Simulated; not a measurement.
# C₂H₈O₂Si: one molecule under many settings, part 2 of 2

Gaussian basis; the settings change from run to run. Earlier steps stand in the parts before.

## Step 8: r2SCAN0/def2-TZVP

Options: charge +1, multiplicity 2, atoms shaken by 0.15 Å, D4 dispersion.

Contents of in.yaml:

```yaml
crystal:
  periodic: [false, false, false]
  atoms:
    - {symbol: C, position_ang: [-1.046773, 0.967454, 1.520670]}
    - {symbol: O, position_ang: [0.161664, 1.458204, 0.535022]}
    - {symbol: Si, position_ang: [1.137467, -0.350262, 0.493277]}
    - {symbol: O, position_ang: [0.378917, -1.212532, -0.613620]}
    - {symbol: C, position_ang: [0.262211, -1.111949, -1.772243]}
    - {symbol: H, position_ang: [-0.748465, 0.779516, 2.161735]}
    - {symbol: H, position_ang: [-1.272864, 2.175744, 1.695819]}
    - {symbol: H, position_ang: [-1.849645, 0.559380, 0.823434]}
    - {symbol: H, position_ang: [1.975444, 0.447754, -0.342011]}
    - {symbol: H, position_ang: [1.119188, -0.632928, 2.055362]}
    - {symbol: H, position_ang: [-0.057346, -2.181785, -2.257009]}
    - {symbol: H, position_ang: [0.908426, -0.620895, -2.223407]}
    - {symbol: H, position_ang: [-0.736386, -0.600722, -2.015176]}
basis:
  gaussian: {orbitals: def2-TZVP}
total_charge: 1
magnetization: {spin_polarized: true, initial_magnetization: 1}
hamiltonian: {xc: {name: r2SCAN0}, dispersion: d4}
output: {forces: true}
```

Command:

```
$ dft run in.yaml --threads 4 --pin off --events-out ev --progress --plain --max-ram 10444MiB
```

The program printed:

```text
Functional definition: r2SCAN0
  name "r2SCAN0"
  cite "Bursch, Neugebauer, Ehlert & Grimme, J. Chem. Phys. 156, 134105 (2022) doi:10.1063/5.0086040"
  cite "Furness, Kaplan, Ning, Perdew & Sun, J. Phys. Chem. Lett. 11, 8208 (2020) doi:10.1021/acs.jpclett.0c02405"
  cite "Furness, Kaplan, Ning, Perdew & Sun, J. Phys. Chem. Lett. 11, 9248 (2020) doi:10.1021/acs.jpclett.0c03077"
  parent r2scan
  parameter a = 0.25
  parameter k0 = 0.174
  parameter k1 = 0.065
  parameter a1 = 4.9479
  exchange = (1 - a)*r2scan_x(k0 = k0, k1 = k1, a1 = a1) + a*exact_x
  correlation = r2scan_c
1282 factors; their error is unknown
mean field evaluation 1: about -14130.3687 eV, gradient 7.5e1 eV
mean field evaluation 2: about -13993.0893 eV, gradient 1.7e2 eV
mean field evaluation 4: about -14147.6297 eV, gradient 4.4e1 eV
mean field evaluation 8: about -14155.6562 eV, gradient 1.2e0 eV
mean field evaluation 16: about -14155.7063 eV, gradient 3.8e-2 eV
mean field evaluation 32: about -14155.7065 eV, gradient 6.7e-5 eV
mean field -14155.70654649 eV, -520.2126205012 hartree, gradient 1.8e-5 eV, S^2 0.763551; 2 other end points of the search recorded, 0 dependent functions left out
the calculation of the forces begins
reference -14155.70655892 eV, -520.2126209577 hartree; 25, 24 occupied and 184, 185 virtual orbitals, 1282 factors
Total energy: -14155.76887851 eV, -520.2149111605 hartree
Atom 0 at    -1.046773     0.967454     1.520670 Å, force   -15.242278    17.293256   -36.280778 eV/Å
Atom 1 at     0.161664     1.458204     0.535022 Å, force    -1.927444    -3.804758     2.046531 eV/Å
Atom 2 at     1.137467    -0.350262     0.493277 Å, force    -0.260782     1.913788     0.973030 eV/Å
Atom 3 at     0.378917    -1.212532    -0.613620 Å, force     1.606118    -1.502099    17.425183 eV/Å
Atom 4 at     0.262211    -1.111949    -1.772243 Å, force   -11.005653    -4.871746   -12.316060 eV/Å
Atom 5 at    -0.748465     0.779516     2.161735 Å, force    15.592560   -11.933974    33.349319 eV/Å
Atom 6 at    -1.272864     2.175744     1.695819 Å, force    -0.488518    -3.216332    -0.224645 eV/Å
Atom 7 at    -1.849645     0.559380     0.823434 Å, force     1.318869     0.239251     1.593397 eV/Å
Atom 8 at     1.975444     0.447754    -0.342011 Å, force     1.598415    -0.068510     0.018904 eV/Å
Atom 9 at     1.119188    -0.632928     2.055362 Å, force     0.098223    -0.139472    -2.133281 eV/Å
Atom 10 at    -0.057346    -2.181785    -2.257009 Å, force     1.427648     2.262222     0.549372 eV/Å
Atom 11 at     0.908426    -0.620895    -2.223407 Å, force     6.394520     4.093301    -4.801117 eV/Å
Atom 12 at    -0.736386    -0.600722    -2.015176 Å, force     0.888321    -0.264927    -0.199853 eV/Å
Dipole moment:    -0.129336     0.055443     0.581573 e Å
```

It took 19 s on 4 threads of Intel Xeon Platinum 8259CL at 2.50GHz, shared host; peak memory 1 GiB.

Largest force 42.985 eV/Å, ⟨S²⟩ 0.764.

## Step 9: revPBE0/x2c-TZVPPall

This run has a grid of angular degree 23.

Contents of in.yaml:

```yaml
crystal:
  periodic: [false, false, false]
  atoms:
    - {symbol: C, position_ang: [-1.051781, 1.152981, 1.457595]}
    - {symbol: O, position_ang: [0.084041, 1.242267, 0.627497]}
    - {symbol: Si, position_ang: [1.113340, -0.003339, 0.369182]}
    - {symbol: O, position_ang: [0.440140, -1.247905, -0.452740]}
    - {symbol: C, position_ang: [0.024062, -1.157718, -1.796562]}
    - {symbol: H, position_ang: [-0.819905, 0.659306, 2.408737]}
    - {symbol: H, position_ang: [-1.403614, 2.164088, 1.669439]}
    - {symbol: H, position_ang: [-1.857645, 0.597700, 0.966887]}
    - {symbol: H, position_ang: [2.223694, 0.592169, -0.412064]}
    - {symbol: H, position_ang: [1.537548, -0.599781, 1.658431]}
    - {symbol: H, position_ang: [-0.133602, -2.168515, -2.176645]}
    - {symbol: H, position_ang: [0.778509, -0.665237, -2.421419]}
    - {symbol: H, position_ang: [-0.914486, -0.600817, -1.883539]}
basis:
  gaussian: {orbitals: x2c-TZVPPall, final_grid: {core_spheres: 8, valence_spheres: 7, degree: 23}}
hamiltonian: {xc: {name: revPBE0}}
output: {forces: true}
```

Same command.

The program printed:

```text
Functional definition: revPBE0
  name "revPBE0"
  cite "Zhang & Yang, Phys. Rev. Lett. 80, 890 (1998) doi:10.1103/PhysRevLett.80.890"
  cite "Adamo & Barone, J. Chem. Phys. 110, 6158 (1999) doi:10.1063/1.478522"
  cite "Perdew, Burke & Ernzerhof, Phys. Rev. Lett. 77, 3865 (1996) doi:10.1103/PhysRevLett.77.3865"
  parameter a = 0.25
  parameter kappa = 1.245
  parameter beta = 0.06672455060314922
  exchange = (1 - a)*pbe_x(kappa = kappa, mu = beta*pi^2/3) + a*exact_x
  correlation = pbe_c(beta = beta)
1436 factors; their error is unknown
mean field evaluation 1: about -14188.4578 eV, gradient 6.6e1 eV
mean field evaluation 2: about -14180.1878 eV, gradient 9.4e1 eV
mean field evaluation 4: about -14196.4549 eV, gradient 3.7e0 eV
mean field evaluation 8: about -14196.4782 eV, gradient 2.1e-2 eV
mean field evaluation 16: about -14196.4886 eV, gradient 4.4e-5 eV
mean field -14196.48855822 eV, -521.7113317890 hartree, gradient 4.4e-5 eV, S^2 0.000000; 0 other end points of the search recorded, 0 dependent functions left out
the calculation of the forces begins
reference -14196.48859277 eV, -521.7113330589 hartree; 25, 25 occupied and 253, 253 virtual orbitals, 1436 factors
Total energy: -14196.48859277 eV, -521.7113330589 hartree
Relativity: scalar
Atom 0 at    -1.051781     1.152981     1.457595 Å, force    -0.131849    -0.001005     0.103528 eV/Å
Atom 1 at     0.084041     1.242267     0.627497 Å, force     0.039147     0.118630    -0.047379 eV/Å
Atom 2 at     1.113340    -0.003339     0.369182 Å, force     0.135288     0.000066     0.044701 eV/Å
Atom 3 at     0.440140    -1.247905    -0.452740 Å, force     0.002785    -0.118906     0.061405 eV/Å
Atom 4 at     0.024062    -1.157718    -1.796562 Å, force    -0.043982     0.001152    -0.162197 eV/Å
Atom 5 at    -0.819905     0.659306     2.408737 Å, force    -0.013425     0.008803    -0.008094 eV/Å
Atom 6 at    -1.403614     2.164088     1.669439 Å, force    -0.000754    -0.003341     0.002788 eV/Å
Atom 7 at    -1.857645     0.597700     0.966887 Å, force    -0.003574     0.015713     0.012175 eV/Å
Atom 8 at     2.223694     0.592169    -0.412064 Å, force     0.012631     0.001927     0.006245 eV/Å
Atom 9 at     1.537548    -0.599781     1.658431 Å, force     0.013809    -0.001929     0.002543 eV/Å
Atom 10 at    -0.133602    -2.168515    -2.176645 Å, force     0.001128     0.003764    -0.002468 eV/Å
Atom 11 at     0.778509    -0.665237    -2.421419 Å, force    -0.015901    -0.008948    -0.001440 eV/Å
Atom 12 at    -0.914486    -0.600817    -1.883539 Å, force     0.004698    -0.015926    -0.011806 eV/Å
Dipole moment:    -0.209386     0.000116    -0.069301 e Å
```

Run time: 4.5 s. Hardware: 4 threads of Intel Xeon Platinum 8259CL at 2.50GHz, shared host; peak memory 0.83 GiB.

Largest force 0.168 eV/Å, dipole 1.06 D.

## Step 10: r2SCAN50/def2-TZVPP

Set apart from the defaults: coordinates scaled by 0.96, D3(BJ) with three-body dispersion.

Contents of in.yaml:

```yaml
crystal:
  periodic: [false, false, false]
  atoms:
    - {symbol: C, position_ang: [-1.009710, 1.106862, 1.399291]}
    - {symbol: O, position_ang: [0.080679, 1.192576, 0.602397]}
    - {symbol: Si, position_ang: [1.068806, -0.003206, 0.354415]}
    - {symbol: O, position_ang: [0.422535, -1.197989, -0.434630]}
    - {symbol: C, position_ang: [0.023100, -1.111410, -1.724699]}
    - {symbol: H, position_ang: [-0.787109, 0.632934, 2.312387]}
    - {symbol: H, position_ang: [-1.347469, 2.077525, 1.602662]}
    - {symbol: H, position_ang: [-1.783339, 0.573792, 0.928212]}
    - {symbol: H, position_ang: [2.134746, 0.568482, -0.395581]}
    - {symbol: H, position_ang: [1.476046, -0.575789, 1.592094]}
    - {symbol: H, position_ang: [-0.128258, -2.081774, -2.089579]}
    - {symbol: H, position_ang: [0.747368, -0.638628, -2.324562]}
    - {symbol: H, position_ang: [-0.877907, -0.576784, -1.808197]}
basis:
  gaussian: {orbitals: def2-TZVPP}
hamiltonian: {xc: {name: r2SCAN50}, dispersion: d3bjatm}
```

Launched as before.

The program printed:

```text
Functional definition: r2SCAN50
  name "r2SCAN50"
  cite "Bursch, Neugebauer, Ehlert & Grimme, J. Chem. Phys. 156, 134105 (2022) doi:10.1063/5.0086040"
  cite "Furness, Kaplan, Ning, Perdew & Sun, J. Phys. Chem. Lett. 11, 8208 (2020) doi:10.1021/acs.jpclett.0c02405"
  cite "Furness, Kaplan, Ning, Perdew & Sun, J. Phys. Chem. Lett. 11, 9248 (2020) doi:10.1021/acs.jpclett.0c03077"
  parent r2scan
  parameter a = 0.5
  parameter k0 = 0.174
  parameter k1 = 0.065
  parameter a1 = 4.9479
  exchange = (1 - a)*r2scan_x(k0 = k0, k1 = k1, a1 = a1) + a*exact_x
  correlation = r2scan_c
1578 factors; their error is unknown
mean field evaluation 1: about -14168.9987 eV, gradient 5.7e1 eV
mean field evaluation 2: about -14169.6786 eV, gradient 5.4e1 eV
mean field evaluation 4: about -14174.6936 eV, gradient 1.6e0 eV
mean field evaluation 8: about -14174.6997 eV, gradient 4.1e-2 eV
mean field evaluation 16: about -14174.7727 eV, gradient 2.9e-5 eV
mean field -14174.77265613 eV, -520.9132871067 hartree, gradient 2.9e-5 eV, S^2 0.000000; 0 other end points of the search recorded, 0 dependent functions left out
reference -14174.77266421 eV, -520.9132874036 hartree; 25, 25 occupied and 253, 253 virtual orbitals, 1578 factors
Total energy: -14174.86223847 eV, -520.9165791970 hartree
```

Run time: 4.5 s. Hardware: 4 threads of Intel Xeon Platinum 8259CL at 2.50GHz, shared host; peak memory 0.63 GiB.

## Step 11: The runs in one table

```csv
level,charge,multiplicity,geometry,functions,energy (eV),time
PBE/def2-mTZVPP,0,1,relaxed,153,-14168.479,1.6 s
r2SCAN50/cc-pVDZ,0,1,scaled,114,-14159.238,1.8 s
B3LYP/def2-SVP,0,1,relaxed,114,-14171.014,1.8 s
B97M-V/ANO-RCC-VTZP,0,1,relaxed,266,-14197.966,2.5 min
r2SCAN50/cc-pVTZ-DK,0,1,relaxed,266,-14170.888,4.5 s
B97M-V/x2c-TZVPPall,1,2,"relaxed, point charge",278,-14160.383,28 s
r2SCAN0/def2-TZVP,1,2,shaken,209,-14155.769,19 s
revPBE0/x2c-TZVPPall,0,1,relaxed,278,-14196.489,4.5 s
r2SCAN50/def2-TZVPP,0,1,scaled,278,-14174.862,4.5 s
```

## Step 12: Results

The summary covers parts 1 to 2.

| quantity | value |
| --- | --- |
| runs | 9 |
| quickest | PBE/def2-mTZVPP, 1.6 s |
| slowest | B97M-V/ANO-RCC-VTZP, 2.5 min |
| spread of total energies, same state and geometry | 29.5 eV |
| dipole, same state and geometry | 1.06 to 1.18 D |

In words: B97M-V/ANO-RCC-VTZP took 95 times as long as PBE/def2-mTZVPP. The jobs differ in tasks and options as well as level. The totals spread over 29 eV; they can't be compared across methods or bases. Some of these runs are scalar-relativistic and others not, which shifts the totals of all-electron atoms past neon by eV; core potentials, where a basis has them, take the core out of the total altogether. At that geometry and state the dipole changes by 11 % between the lowest and highest value.
